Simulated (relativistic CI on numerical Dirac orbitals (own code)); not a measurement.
# Zr XII (Zr¹¹⁺): levels and lines

What are the lowest levels and the strongest lines of Zr¹¹⁺? One CI run answers it; runs with one setting changed show what the result hangs on.

Program: relativistic CI on numerical Dirac orbitals (own code) version 4. Level of theory: Dirac-Coulomb-Breit CI, KLI orbitals optimised for each configuration, model QED (radiative potential, 1s self-energy scaled to tabulated hydrogen-like ionisation energies). These are calculated values, not measurements, unless marked.

## 1. The atom as given

| Quantity | Value |
| --- | --- |
| ion | Zr¹¹⁺ (Zr XII) |
| nuclear charge | 40 |
| electrons | 29 |
| isotope | A = 90 |
| first configuration typed | [Ar] 3d10 4s |

Outer shells as boxes (Hund's rule):

first configuration typed
```
[Ar] core
3d [↑↓][↑↓][↑↓][↑↓][↑↓]
4s [↑ ]
```

## 2. The main run

Settings, as recorded:

```ini
atom Zr  Z=40  charge=11  electrons=29
nucleus A=90  rms_radius_fm=4.2694
hamiltonian dirac-coulomb  breit=on  qed=on  c_scale=1
orbitals kli  potential=per-configuration
slater_scale 1
correlation none
mixing on
configurations
  [Ar] 3d10 4s
  [Ar] 3d10 4p
  [Ar] 3d10 4d
  [Ar] 3d10 4f
  [Ar] 3d10 5s
  [Ar] 3d10 5p
  [Ar] 3d10 5d
  [Ar] 3d9 4s2
  [Ar] 3d10 5f
  [Ar] 3d10 6s
  [Ar] 3d10 5g
  [Ar] 3d10 6p
  [Ar] 3d10 6d
  [Ar] 3d10 6f
  [Ar] 3d10 7s
  [Ar] 3d9 4s 4p
  [Ar] 3d10 8s
  [Ar] 3d9 4s 4d
  [Ar] 3d9 4s 5s
  [Ar] 3d9 4s 4f
  [Ar] 3d9 4s 5p
  [Ar] 3d9 4s 5d
end
```

Command:

```
$ python run_levels.py task.json out
```

The settings of every run stand in task.json; they run in order.

## 3. Slater integrals scaled by 0.9

The settings differ from step 2 so:

```diff
@@ -4,3 +4,3 @@
 orbitals kli  potential=per-configuration
-slater_scale 1
+slater_scale 0.9
 correlation none
```

## 4. Without configuration mixing

The settings differ from step 3 so:

```diff
@@ -4,5 +4,5 @@
 orbitals kli  potential=per-configuration
-slater_scale 0.9
+slater_scale 1
 correlation none
-mixing on
+mixing off
 configurations
```

## 5. Non-relativistic limit (c × 1000)

The settings differ from step 4 so:

```diff
@@ -2,3 +2,3 @@
 nucleus A=90  rms_radius_fm=4.2694
-hamiltonian dirac-coulomb  breit=on  qed=on  c_scale=1
+hamiltonian dirac-coulomb  breit=off  qed=off  c_scale=1000
 orbitals kli  potential=per-configuration
@@ -6,3 +6,3 @@
 correlation none
-mixing off
+mixing on
 configurations
```

(Steps that only read results are left out.)

Q: Predict the outcome of this session. Wanted: lowest level; first excitation; lowest level of the other parity; fastest E1 line; ionisation energy.

As calculated:

| run | time | mean size of shift, levels followed (cm⁻¹) | lowest level | ionisation energy (eV) |
| --- | --- | --- | --- | --- |
| main run | 0.81 s | 0 | 4s 2S1/2 | 234.94 |
| Slater integrals scaled by 0.9 | 0.79 s | 38.7 | 4s 2S1/2 | 234.94 |
| without configuration mixing | 0.78 s | 192 | 4s 2S1/2 | - |
| non-relativistic limit (c × 1000) | 0.52 s | 28009 | 4s 2S1/2 | - |

The measured ionisation energy (NIST) is 236.252 eV.

```
                                                                       quantity                                 value
                                                                   lowest level                              4s 2S1/2
                                                               first excitation                4p 2P°1/2, 203811 cm⁻¹
                                               lowest level of the other parity                4p 2P°1/2, 203811 cm⁻¹
                                                            levels in the model                                   188
fastest E1 line (by rate) to the lowest level among the lowest 83 of 188 levels  6.484 nm, from 3d9 4s 4p 2P°3/2 (ii)
                                                              ionisation energy                             234.94 eV
                                             ionisation energy, measured (NIST)                            236.252 eV
```

**Reading.** 4s 2S1/2 comes out lowest; its LS label holds 100 % and its jj label 100 %; over the low levels the means are 100 and 100 %, so both schemes do about equally well. The ionisation energy from the two ground configurations alone is 0.56 % below the measured value. The largest mover is «non-relativistic limit (c × 1000)» (28009 cm⁻¹ on average). Lifetimes count radiative decay inside the model alone.

**Sources of the measured values.**

NIST reports: ionisation energy of Zr¹¹⁺ 236.252 ± 0.025 eV.

Timing: 4 timed runs behind this needed 0.52 to 0.81 s of wall time each, on one thread of Intel Xeon 6975P-C (Granite Rapids). The hosts were shared with other jobs.
